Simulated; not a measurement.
# Ta3Au: one candidate structure, part 3 of 4

Aim: relax Ta3Au from this start, Na3As type (P6_3/mmc, No. 194), and see where it ends.

DFT PBE, scalar-relativistic, plane waves, PAW. Earlier steps stand in the parts before.

## Step 4: Full relaxation (candidate A)


input.yaml reads:

```yaml
crystal:
  lattice:
    - [4.6434823236, 0.0, 0.0]
    - [-2.3217411618, 4.0213736543, 0.0]
    - [0.0, 0.0, 8.1252466143]
  atoms:
    - { symbol: Ta, position: [0.0, 0.0, 0.25] }
    - { symbol: Ta, position: [0.0, 0.0, 0.75] }
    - { symbol: Ta, position: [0.3333333333, 0.6666666667, 0.5761185516] }
    - { symbol: Ta, position: [0.6666666667, 0.3333333333, 0.0761185516] }
    - { symbol: Ta, position: [0.3333333333, 0.6666666667, 0.9238814484] }
    - { symbol: Ta, position: [0.6666666667, 0.3333333333, 0.4238814484] }
    - { symbol: Au, position: [0.3333333333, 0.6666666667, 0.25] }
    - { symbol: Au, position: [0.6666666667, 0.3333333333, 0.75] }
basis:
  ecutwfc: 420
kpoints:
  mp_grid: { grid: [12, 12, 6] }
hamiltonian:
  xc: pbe
scf:
  occupations: { method: gaussian, width: 0.1 }
output:
  forces: true
  stress: true
  eigenvalues: true
  write_density: true
  write_potential: true
  elf: true
  volumetric_format: npy
relax:
  adjacent_minimum: "off"
  f_tol: 0.01
  max_steps: 80
  cell: { stress_tol: 0.05 }
```

On the command line:

```sh
> dft run input.yaml --threads 1 --pin off --max-ram 2560MiB --backend cpu --events-out ev --progress --plain --runs-dir out
```

The program printed:

```text
Warning: RAYON_NUM_THREADS=1 ignored (pool sized by the plan → 1); use --threads N
Engine: dft, aarch64-unknown-linux-gnu
Pseudopotentials: kind: paw
Pseudopotential: Ta, paw, valence charge 13, recommended cutoff 420 eV (normal), Ta.paw
Pseudopotential: Au, paw, valence charge 19, recommended cutoff 420 eV (normal), Au.paw
Functional definition: PBE
  parameter kappa = 0.804
  parameter beta = 0.06672455060314922
  exchange = pbe_x(kappa = kappa, mu = beta*pi^2/3)
  correlation = pbe_c(beta = beta)
Crystal: 8 atoms, lattice volume = 151.724 Å³
Basis set: ecut = 420 eV, 2973 PW (Γ), exchange–correlation on 64×64×120 points (8 copies of the dense FFT grid, shifted against one another)
Bands: 70, of which v1, the nominal top of the filled ones, is band 58 counted from 1 (57 counted from 0)
Symmetry: 24 space group operations
Space group: P63/mmc (ITA 194), of the structure as read, at distance tolerance 5.3e-5 Å
k-points: 76 of 864
Non-local potential: Ta, projectors of the file, l = 0: 3, l = 1: 2, l = 2: 2, l = 3: 1
Non-local potential: Au, projectors of the file, l = 0: 3, l = 1: 2, l = 2: 2, l = 3: 1
PAW form: soft (Blöchl's): semilocal exchange-correlation on the pseudo side does not see the compensation charge
PAW one-centre angular grid: Ta, 590 points (default); XC on 64 Gauss nodes
PAW one-centre angular grid: Au, 590 points (default); XC on 64 Gauss nodes
Initial density: superposition of atomic densities (neutral atoms: chi_scale 0, normalization atom), corrected by the library's trained network
Initial wavefunctions: pseudopotential atomic-orbital guess
Functional: x = pbe(κ = 0.804, μ = 0.2195149727645171), c = pbe(β = 0.06672455060314922)
SCF iter   1: F=—  HF=-85889.302673 eV  |F-HF|=—  |Δ(HF+E_count)|=         —  Δρ=5.22e-3  dr2=2.65e-2  ethr=1.77e-3  ⟨swp⟩=4.3  Hψ=17766  notcnv=0  defer=3
preconditioner: auto → Kerker (q_TF=auto, 2.609 Å⁻¹)  [metal: Δε(μ)=0.004 eV  Ē_g=5.608 eV  σ=0.100 eV  W_gap=0.02  n_scr=36 (ndim 8)  ℏωp=21.7 eV  f_vac=0.000  D(μ)=11.10/eV (n_scr^D=134)]
SCF iter   2: F=—  HF=-85889.302302 eV  |F-HF|=—  |Δ(HF+E_count)|=   3.71e-4  Δρ=2.75e-3  dr2=6.88e-3  ethr=2.28e-5  ⟨swp⟩=2.3  Hψ=7982  notcnv=0  defer=4
SCF iter   3: F=—  HF=-85889.302446 eV  |F-HF|=—  |Δ(HF+E_count)|=   1.44e-4  Δρ=5.68e-4  dr2=3.78e-4  ethr=5.93e-6  ⟨swp⟩=2.0  Hψ=6735  notcnv=0  defer=4
SCF iter   4: F=—  HF=-85889.302455 eV  |F-HF|=—  |Δ(HF+E_count)|=   8.63e-6  Δρ=9.63e-5  dr2=1.02e-5  ethr=3.26e-7  ⟨swp⟩=2.0  Hψ=6885  notcnv=0  defer=4
SCF iter   5: F=—  HF=-85889.302467 eV  |F-HF|=—  |Δ(HF+E_count)|=   1.20e-5  Δρ=1.97e-5  dr2=7.83e-7  ethr=8.82e-9  ⟨swp⟩=2.6  Hψ=8127  notcnv=0  defer=4
SCF iter   6: F=-85889.302466 eV  HF=-85889.302467 eV  |F-HF|=2.17e-8  |Δ(HF+E_count)|=   4.35e-8  Δρ=4.80e-6  dr2=4.80e-8  ethr=8.62e-11  ⟨swp⟩=13.6  Hψ=36250  notcnv=0
SCF 1 converged in 6 iterations: F = -85889.302466 eV  dr2 = 4.80e-8
relax step   1: F+E_penalty+E_count = -85889.30246649 eV  Δ(F+E_penalty+E_count) = +0.000e0 eV  max|allowed force component| = 2.795e-2 eV/Å  Δτ_max = 0.0000 Å  P = +0.284 GPa  Ω = 151.724 Å³  (6 SCF iters, dr2 threshold 1.00e-7 eV, accepted)
Crystal: 8 atoms, lattice volume = 152.500 Å³
Basis set: ecut = 420 eV, 2997 PW (Γ), exchange–correlation on 64×64×120 points (8 copies of the dense FFT grid, shifted against one another)
Initial density: handed on by an earlier stage of this run
Initial wavefunctions: those handed on with the density
iter 1 solved again at ethr=3.46e-5 eV; its pass at ethr=3.10e-3 eV (dr2=4.01e-2 eV) is discarded
SCF iter   1: F=—  HF=-85889.320620 eV  |F-HF|=—  |Δ(HF+E_count)|=         —  Δρ=4.04e-3  dr2=3.96e-2  ethr=3.46e-5  ⟨swp⟩=1.1  Hψ=24052  notcnv=0
preconditioner: auto → Kerker (q_TF=auto, 2.607 Å⁻¹)  [metal: Δε(μ)=0.003 eV  Ē_g=5.582 eV  σ=0.100 eV  W_gap=0.02  n_scr=36 (ndim 8)  ℏωp=21.7 eV  f_vac=0.000  D(μ)=10.96/eV (n_scr^D=134)]
SCF iter   2: F=—  HF=-85889.314779 eV  |F-HF|=—  |Δ(HF+E_count)|=   5.84e-3  Δρ=2.18e-3  dr2=1.15e-2  ethr=3.42e-5  ⟨swp⟩=1.0  Hψ=5328  notcnv=0
SCF iter   3: F=—  HF=-85889.312142 eV  |F-HF|=—  |Δ(HF+E_count)|=   2.64e-3  Δρ=2.61e-4  dr2=1.59e-4  ethr=9.94e-6  ⟨swp⟩=2.0  Hψ=6993  notcnv=0
SCF iter   4: F=—  HF=-85889.312110 eV  |F-HF|=—  |Δ(HF+E_count)|=   3.21e-5  Δρ=8.03e-5  dr2=8.67e-6  ethr=1.37e-7  ⟨swp⟩=2.0  Hψ=7345  notcnv=0
iter 5 did not close the SCF: its close was put off for the readings that it lacked (scf_convergence_deferred on its scf_iter line)
SCF iter   5: F=-85889.312109 eV  HF=-85889.312109 eV  |F-HF|=2.11e-7  |Δ(HF+E_count)|=   1.33e-6  Δρ=1.58e-5  dr2=4.51e-7  ethr=7.48e-9  ⟨swp⟩=2.0  Hψ=7747  notcnv=0
SCF iter   6: F=-85889.312109 eV  HF=-85889.312109 eV  |F-HF|=1.41e-8  |Δ(HF+E_count)|=   3.86e-8  Δρ=3.77e-6  dr2=3.26e-8  ethr=3.89e-10  ⟨swp⟩=8.1  Hψ=37174  notcnv=0
SCF 2 converged in 6 iterations: F = -85889.312109 eV  dr2 = 3.26e-8
relax step   2: F+E_penalty+E_count = -85889.31210870 eV  Δ(F+E_penalty+E_count) = -9.642e-3 eV  max|allowed force component| = 4.202e-3 eV/Å  Δτ_max = 0.0140 Å  P = -0.632 GPa  Ω = 152.500 Å³  energy of the carried Pulay correction = -2.833e-4 eV  (6 SCF iters, dr2 threshold 8.00e-7 eV, accepted)
Crystal: 8 atoms, lattice volume = 151.528 Å³
Basis set: ecut = 420 eV, 2961 PW (Γ), exchange–correlation on 64×64×120 points (8 copies of the dense FFT grid, shifted against one another)
iter 1 solved again at ethr=6.25e-6 eV; its pass at ethr=3.10e-3 eV (dr2=7.25e-3 eV) is discarded
SCF iter   1: F=—  HF=-85889.314686 eV  |F-HF|=—  |Δ(HF+E_count)|=         —  Δρ=1.55e-3  dr2=7.78e-3  ethr=6.25e-6  ⟨swp⟩=2.4  Hψ=22004  notcnv=0
preconditioner: auto → Kerker (q_TF=auto, 2.609 Å⁻¹)  [metal: Δε(μ)=0.002 eV  Ē_g=5.583 eV  σ=0.100 eV  W_gap=0.01  n_scr=36 (ndim 8)  ℏωp=21.8 eV  f_vac=0.000  D(μ)=10.90/eV (n_scr^D=134)]
SCF iter   2: F=—  HF=-85889.313461 eV  |F-HF|=—  |Δ(HF+E_count)|=   1.23e-3  Δρ=7.35e-4  dr2=1.93e-3  ethr=6.25e-6  ⟨swp⟩=2.0  Hψ=5724  notcnv=0
SCF iter   3: F=—  HF=-85889.313014 eV  |F-HF|=—  |Δ(HF+E_count)|=   4.47e-4  Δρ=1.62e-4  dr2=8.15e-5  ethr=1.67e-6  ⟨swp⟩=2.0  Hψ=7170  notcnv=0
SCF iter   4: F=—  HF=-85889.312995 eV  |F-HF|=—  |Δ(HF+E_count)|=   1.93e-5  Δρ=3.12e-5  dr2=1.61e-6  ethr=7.02e-8  ⟨swp⟩=2.0  Hψ=7422  notcnv=0
iter 5 did not close the SCF: its close was put off for the readings that it lacked (scf_convergence_deferred on its scf_iter line)
SCF iter   5: F=-85889.312994 eV  HF=-85889.312994 eV  |F-HF|=1.48e-7  |Δ(HF+E_count)|=   3.61e-7  Δρ=7.75e-6  dr2=1.98e-7  ethr=1.39e-9  ⟨swp⟩=2.0  Hψ=9654  notcnv=0
SCF iter   6: F=-85889.312994 eV  HF=-85889.312994 eV  |F-HF|=4.96e-9  |Δ(HF+E_count)|=   4.57e-8  Δρ=1.86e-6  dr2=8.78e-9  ethr=1.71e-10  ⟨swp⟩=7.2  Hψ=32981  notcnv=0
SCF 3 converged in 6 iterations: F = -85889.312994 eV  dr2 = 8.78e-9
relax step   3: F+E_penalty+E_count = -85889.31299435 eV  Δ(F+E_penalty+E_count) = -8.856e-4 eV  max|allowed force component| = 2.389e-2 eV/Å  Δτ_max = 0.0022 Å  P = +0.558 GPa  Ω = 151.528 Å³  energy of the carried Pulay correction = +7.183e-5 eV  (6 SCF iters, dr2 threshold 8.00e-7 eV, accepted)
Crystal: 8 atoms, lattice volume = 151.968 Å³
iter 1 solved again at ethr=1.21e-6 eV; its pass at ethr=3.10e-3 eV (dr2=1.41e-3 eV) is discarded
SCF iter   1: F=—  HF=-85889.314149 eV  |F-HF|=—  |Δ(HF+E_count)|=         —  Δρ=7.05e-4  dr2=1.54e-3  ethr=1.21e-6  ⟨swp⟩=2.1  Hψ=21888  notcnv=0
preconditioner: auto → Kerker (q_TF=auto, 2.608 Å⁻¹)  [metal: Δε(μ)=0.006 eV  Ē_g=5.597 eV  σ=0.100 eV  W_gap=0.03  n_scr=36 (ndim 8)  ℏωp=21.7 eV  f_vac=0.000  D(μ)=10.96/eV (n_scr^D=134)]
SCF iter   2: F=—  HF=-85889.313912 eV  |F-HF|=—  |Δ(HF+E_count)|=   2.37e-4  Δρ=3.38e-4  dr2=3.72e-4  ethr=1.21e-6  ⟨swp⟩=2.0  Hψ=5790  notcnv=0
SCF iter   3: F=—  HF=-85889.313825 eV  |F-HF|=—  |Δ(HF+E_count)|=   8.76e-5  Δρ=7.77e-5  dr2=2.00e-5  ethr=3.21e-7  ⟨swp⟩=2.0  Hψ=7007  notcnv=0
iter 4 did not close the SCF: its close was put off for the readings that it lacked (scf_convergence_deferred on its scf_iter line)
SCF iter   4: F=-85889.313820 eV  HF=-85889.313820 eV  |F-HF|=2.09e-7  |Δ(HF+E_count)|=   5.09e-6  Δρ=1.79e-5  dr2=4.13e-7  ethr=1.72e-8  ⟨swp⟩=2.0  Hψ=7299  notcnv=0
iter 5 did not close the SCF: its close was put off for the readings that it lacked (scf_convergence_deferred on its scf_iter line)
SCF iter   5: F=-85889.313820 eV  HF=-85889.313820 eV  |F-HF|=3.61e-8  |Δ(HF+E_count)|=   8.82e-8  Δρ=4.13e-6  dr2=4.67e-8  ethr=3.56e-10  ⟨swp⟩=2.0  Hψ=9733  notcnv=0
SCF iter   6: F=-85889.313820 eV  HF=-85889.313820 eV  |F-HF|=1.11e-9  |Δ(HF+E_count)|=   9.27e-9  Δρ=7.14e-7  dr2=1.79e-9  ethr=4.03e-11  ⟨swp⟩=6.3  Hψ=30806  notcnv=0
SCF 4 converged in 6 iterations: F = -85889.313820 eV  dr2 = 1.79e-9
  Residual-converged pass: ⟨swp⟩=1.0  Hψ=5626  notcnv=0  max |occ|·‖R‖ = 7.1e-9 eV (tolerance 1.0e-8 eV)  dr2=1.79e-9  dr2_onsite=5.68e-11  max |Δocc| = 8.3e-12
relax step   4: F+E_penalty+E_count = -85889.31381970 eV  Δ(F+E_penalty+E_count) = -8.254e-4 eV  max|allowed force component| = 4.834e-3 eV/Å  Δτ_max = 0.0000 Å  P = -0.003 GPa  Ω = 151.968 Å³  energy of the carried Pulay correction = -8.934e-5 eV  (6 SCF iters, dr2 threshold 8.00e-7 eV, accepted)
Initial wavefunctions: pseudopotential atomic-orbital guess (no wavefunctions were taken with the density)
iter 1 solved again at ethr=9.10e-8 eV; its pass at ethr=3.10e-3 eV (dr2=1.06e-4 eV) is discarded
SCF iter   1: F=—  HF=-85889.313819 eV  |F-HF|=—  |Δ(HF+E_count)|=         —  Δρ=1.76e-4  dr2=1.06e-6  ethr=9.10e-8  ⟨swp⟩=4.0  Hψ=31483  notcnv=0
preconditioner: auto → Kerker (q_TF=auto, 2.608 Å⁻¹)  [metal: Δε(μ)=0.005 eV  Ē_g=5.588 eV  σ=0.100 eV  W_gap=0.03  n_scr=36 (ndim 8)  ℏωp=21.7 eV  f_vac=0.000  D(μ)=10.96/eV (n_scr^D=134)]
SCF iter   2: F=—  HF=-85889.313917 eV  |F-HF|=—  |Δ(HF+E_count)|=   9.79e-5  Δρ=8.93e-5  dr2=2.75e-7  ethr=9.13e-10  ⟨swp⟩=2.1  Hψ=7041  notcnv=0
SCF iter   3: F=—  HF=-85889.313947 eV  |F-HF|=—  |Δ(HF+E_count)|=   3.05e-5  Δρ=1.66e-6  dr2=2.82e-9  ethr=2.37e-10  ⟨swp⟩=1.1  Hψ=5326  notcnv=0
SCF iter   4: F=—  HF=-85889.313947 eV  |F-HF|=—  |Δ(HF+E_count)|=   2.84e-9  Δρ=4.43e-7  dr2=2.90e-10  ethr=2.43e-12  ⟨swp⟩=2.0  Hψ=9501  notcnv=0
iter 5 did not close the SCF: its close was put off for the readings that it lacked (scf_convergence_deferred on its scf_iter line)
SCF iter   5: F=-85889.313947 eV  HF=-85889.313947 eV  |F-HF|=0.00e0  |Δ(HF+E_count)|=  4.37e-11  Δρ=8.66e-8  dr2=2.27e-11  ethr=1.00e-12  ⟨swp⟩=1.0  Hψ=5320  notcnv=0
SCF iter   6: F=-85889.313947 eV  HF=-85889.313947 eV  |F-HF|=2.91e-11  |Δ(HF+E_count)|=  1.46e-11  Δρ=5.57e-8  dr2=8.03e-12  ethr=1.00e-12  ⟨swp⟩=5.4  Hψ=23287  notcnv=0
SCF 5 converged in 6 iterations: F = -85889.313947 eV  dr2 = 8.03e-12
relax step   5: F+E_penalty+E_count = -85889.31394713 eV  Δ(F+E_penalty+E_count) = -1.274e-4 eV  max|allowed force component| = 4.722e-3 eV/Å  Δτ_max = 0.0000 Å  P = -0.002 GPa  Ω = 151.968 Å³  stress off target by 4.03e-2 GPa  SCF on the basis re-selected at this cell (its energy is not comparable with the rows above)  (6 SCF iters)
basis re-selected at this cell: Δ(F+E_penalty+E_count) = -1.274e-4 eV, ΔP = +0.001 GPa vs the last step (what re-selecting the basis moved, of the pressure what is left beyond the Pulay correction that the steps carried, after the strain that the cell walked since its last selection, with what the two solves' SCF thresholds leave and, on support functions, any second-order correction that the steps lacked; it is no measure of the basis error at this ecutwfc). This SCF's stress stands 4.03e-2 GPa from its target on what of the cell is left free (relax.cell.stress_tol is 5.00e-2 GPa) and its largest allowed force component is 4.72e-3 eV/Å (relax.f_tol is 1.00e-2 eV/Å): within both
SCF converged after 6 iterations
Free energy (F): -85889.313947 eV
Harris-Foulkes:  -85889.313947 eV  (|F-HF|=2.91e-11)
Internal energy: -85889.259165 eV  (E = F + TS)
E sigma→0 (E₀):  -85889.286556 eV
Entropy (-TS):   -0.054782 eV (-6.848 meV/atom)
Fermi energy:    18.122545 eV
--- Per-component energies (eV) ---
  E_band       = -1255.741036
  E_kinetic    = 3396.027169
  E_local      = -8145.914854  (includes V_loc(G=0)·N_el)
  E_nonlocal   = 223.460504
  E_hartree    = 3217.377321
  E_xc         = -1766.131344
  E_vxc        = -1774.159581  (∫ρ·V_xc dr)
  E_paw        = -69785.452228  (= ΣΔE_a)
  E_vpaw       = -1389.912483  (= ΣTr[D̂ρ^β])
  E_aug_tail   = 0.003788  (compensation charges beyond the density's cutoff)
  E_ewald      = -13028.629520
  E_smearing   = -0.054782  (= −TS)
  E_closure    = -0.000000  (closes the sum)
  Σ components = -85889.313947   (vs F -85889.313947, Δ=0.00e0)
--- Forces (eV/Å), atoms counted from 1 ---
  atom   1  Ta    -0.00000000    -0.00000000     0.00000000
  atom   2  Ta     0.00000000    -0.00000000    -0.00000000
  atom   3  Ta     0.00000000     0.00000000     0.00472226
  atom   4  Ta    -0.00000000     0.00000000     0.00472226
  atom   5  Ta     0.00000000     0.00000000    -0.00472226
  atom   6  Ta    -0.00000000    -0.00000000    -0.00472226
  atom   7  Au     0.00000000    -0.00000000     0.00000000
  atom   8  Au     0.00000000     0.00000000    -0.00000000
  max |Σ_I F_I| component: 5.20e-18 eV/Å
--- Stress (GPa, compression-positive) ---
       -0.023222       0.000000       0.000000
        0.000000      -0.023222       0.000000
        0.000000       0.000000       0.040256
  P = ⅓ Tr σ = -0.0021 GPa (-0.021 kbar)
--- Band table (eV; the first three rows and the last of 76) ---
  k-point 0: bands = ["-88.6951", "-88.6951", "-49.8772", "-49.8767", "-49.4275", "-49.4067", "-49.3741", "-49.3523", "-40.1116", "-40.1105", "-40.0866", "-40.0866", "-40.0865", "-40.0865", "-16.4133", "-16.4133", "-16.3994", "-16.3950", "-16.3950", "-16.3932", "-16.1794", "-16.1098", "-16.0374", "-16.0374", "-16.0140", "-16.0140", "-15.7997", "-15.7115", "-15.7115", "-15.7114", "-15.7096", "-15.7096", "9.3307", "10.9481", "12.0348", "12.2026", "12.2026", "12.2658", "12.3811", "12.3811", "12.5307", "12.5307", "12.5477", "12.5477", "13.3315", "15.1649", "15.1649", "15.8172", "16.4626", "16.4626", "16.8338", "16.8338", "17.0161", "17.0317", "17.0317", "17.6927", "17.6927", "18.0152", "18.0152", "18.2422", "20.2629", "20.3187", "20.3398", "20.3398", "20.3561", "20.3561", "21.2107", "21.8802", "21.8802", "22.1533"]
  k-point 1: bands = ["-88.6951", "-88.6951", "-49.8772", "-49.8767", "-49.4265", "-49.4089", "-49.3718", "-49.3534", "-40.1116", "-40.1106", "-40.0866", "-40.0866", "-40.0865", "-40.0865", "-16.4121", "-16.4121", "-16.3991", "-16.3963", "-16.3963", "-16.3938", "-16.1732", "-16.1122", "-16.0358", "-16.0358", "-16.0155", "-16.0155", "-15.7961", "-15.7189", "-15.7114", "-15.7114", "-15.7097", "-15.7097", "9.4189", "10.8340", "11.9445", "12.2002", "12.2002", "12.2425", "12.3429", "12.3429", "12.5533", "12.5533", "12.5569", "12.5569", "13.6270", "15.2428", "15.2428", "15.8077", "16.3524", "16.3524", "16.8040", "16.8886", "16.8886", "17.0971", "17.0971", "17.6447", "17.6447", "17.9142", "17.9142", "17.9467", "20.1840", "20.3263", "20.3896", "20.3896", "20.4255", "20.4255", "21.6455", "21.8817", "21.8817", "22.0763"]
  k-point 2: bands = ["-88.6951", "-88.6951", "-49.8771", "-49.8768", "-49.4236", "-49.4139", "-49.3667", "-49.3564", "-40.1113", "-40.1108", "-40.0865", "-40.0865", "-40.0865", "-40.0865", "-16.4089", "-16.4089", "-16.3998", "-16.3998", "-16.3984", "-16.3953", "-16.1568", "-16.1208", "-16.0314", "-16.0314", "-16.0197", "-16.0197", "-15.7841", "-15.7387", "-15.7110", "-15.7110", "-15.7101", "-15.7101", "9.6721", "10.4896", "11.9314", "12.1670", "12.2026", "12.2026", "12.2771", "12.2771", "12.5756", "12.5756", "12.5805", "12.5805", "14.2422", "15.4576", "15.4576", "15.5657", "16.0855", "16.0855", "16.6001", "17.0573", "17.0573", "17.2405", "17.2405", "17.3655", "17.5100", "17.5100", "17.6755", "17.6755", "20.1382", "20.2745", "20.5011", "20.5011", "20.5480", "20.5480", "21.8885", "21.8885", "21.9752", "21.9752"]
  k-point 75: bands = ["-88.6951", "-88.6951", "-49.8762", "-49.8762", "-49.4025", "-49.4025", "-49.3792", "-49.3792", "-40.1111", "-40.1111", "-40.0867", "-40.0867", "-40.0845", "-40.0845", "-16.4495", "-16.4495", "-16.4421", "-16.4421", "-16.4353", "-16.4353", "-16.1136", "-16.1136", "-16.0710", "-16.0710", "-15.9287", "-15.9287", "-15.8057", "-15.8057", "-15.6726", "-15.6726", "-15.6685", "-15.6685", "11.7421", "11.7421", "11.9106", "11.9106", "12.1533", "12.1533", "12.2984", "12.2984", "12.4982", "12.4982", "12.5309", "12.5309", "14.6981", "14.6981", "14.8238", "14.8238", "16.4950", "16.4950", "16.8251", "16.8251", "16.8598", "16.8598", "17.8892", "17.8892", "17.9805", "17.9805", "18.0240", "18.0240", "18.7630", "18.7630", "20.3910", "20.3910", "20.6406", "20.6406", "20.6594", "20.6594", "21.1322", "21.1322"]
--- Relaxed structure (4 steps of the walk, 4 accepted, 1 SCFs on fresh bases) ---
  F+E_penalty+E_count = -85889.31394713 eV   max|allowed force component| = 4.722e-3 eV/Å   (the final SCF, on the basis selected at the relaxed cell)
  cell:  # Å, volume = 151.9682 Å³
    - [4.621872560086955, -8.942619481505973e-34, -5.449775655554542e-19]
    - [-2.3109362800434776, 4.002659050089523, 2.7248878277772634e-19]
    - [-9.536112793780957e-19, -1.564795203277527e-33, 8.214595957457492]
  atoms:
    - { symbol: Ta, position: [-1.2759285881565438e-33, -4.681663317391185e-35, 0.25000000000000006] }
    - { symbol: Ta, position: [1.2759285881565438e-33, -2.486597732680291e-35, 0.7500000000000002] }
    - { symbol: Ta, position: [0.33333333333333326, 0.6666666666666665, 0.5746693727924858] }
    - { symbol: Ta, position: [0.6666666666666666, 0.33333333333333326, 0.07466937279248562] }
    - { symbol: Ta, position: [0.33333333333333326, 0.6666666666666665, 0.9253306272075146] }
    - { symbol: Ta, position: [0.6666666666666666, 0.33333333333333326, 0.42533062720751447] }
    - { symbol: Au, position: [0.33333333333333326, 0.6666666666666665, 0.25000000000000006] }
    - { symbol: Au, position: [0.6666666666666666, 0.33333333333333326, 0.7500000000000002] }
```

It took 4.6 min on 1 thread of Arm Neoverse V1, shared host; peak memory 0.81 GiB.

The steps of the relaxation:

```
step  E - E(step 1) (eV/cell)  largest force component (eV/Å)  pressure (GPa)  volume (Å³)
   1                   0.0000                          0.0280            0.28       151.72
   2                  -0.0096                          0.0042           -0.63       152.50
   3                  -0.0105                          0.0239            0.56       151.53
   4                  -0.0114                          0.0048            0.00       151.97
   5                  -0.0115                          0.0047            0.00       151.97
```

Step 1 is the start. Step 5 repeats the geometry before it on a plane-wave basis chosen anew for that cell, so its energy need not be comparable with the rows above.

|  | before | after | change |
| --- | --- | --- | --- |
| a (Å) | 4.643 | 4.622 | -0.5 % |
| b (Å) | 4.643 | 4.622 | -0.5 % |
| c (Å) | 8.125 | 8.215 | +1.1 % |
| volume (Å³/atom) | 18.97 | 19.00 | +0.2 % |
| shortest distance (Å) | 2.650 | 2.667 | +0.7 % |
| space group (0.01 Å) | P6_3/mmc | P6_3/mmc | same |

Forces and stress were held to the start's 24 operations: a distortion of lower symmetry was not tested.

Density in a lattice plane of the grid's cell (edges 4.62 and 8.21 Å, at 0.333 of the third edge), which holds Ta and Au.

Ten even steps from '0' (0.15 e/Å³) to '9' (13.71 e/Å³):
```
00000000000000
00000000000000
00000000011000
00000001365200
00000001699410
00000001365200
00000000011000
00000000000000
00000000000000
00000000122000
00000001223200
00000001223200
00000000122000
00000000000000
00000000000000
00000000000000
00000000122000
00000001223200
00000001223200
00000000122000
```
Columns run along the first of these edges and rows up along the second, over one cell in 14 and 20 even steps from the bottom left corner. Atoms in the plane (fractional): Ta at (0.67, 0.07), Ta at (0.67, 0.43), Au at (0.67, 0.75).

ELF in the same plane.

Ten even steps from '0' (0.18) to '9' (0.75):
```
31002320011003
32222332222233
33333332344323
33333323677532
32223324799632
33333323677532
33333332344323
32222332222233
31002320011003
31002301799601
33223207813940
33334207813940
33223301799501
32222331121023
32222354322354
32222331121023
33223301799501
33334207813940
33223207813940
31002301799601
```
Columns run along the first of these edges and rows up along the second, over one cell in 14 and 20 even steps from the bottom left corner. Atoms in the plane (fractional): Ta at (0.67, 0.07), Ta at (0.67, 0.43), Au at (0.67, 0.75).

Both are smooth fields of the valence electrons: close to the nuclei they are not physical.

The highest ELF values outside the cores: 0.53 between the atoms, 1.7 Å from Ta.

[end of part 3 of 4]
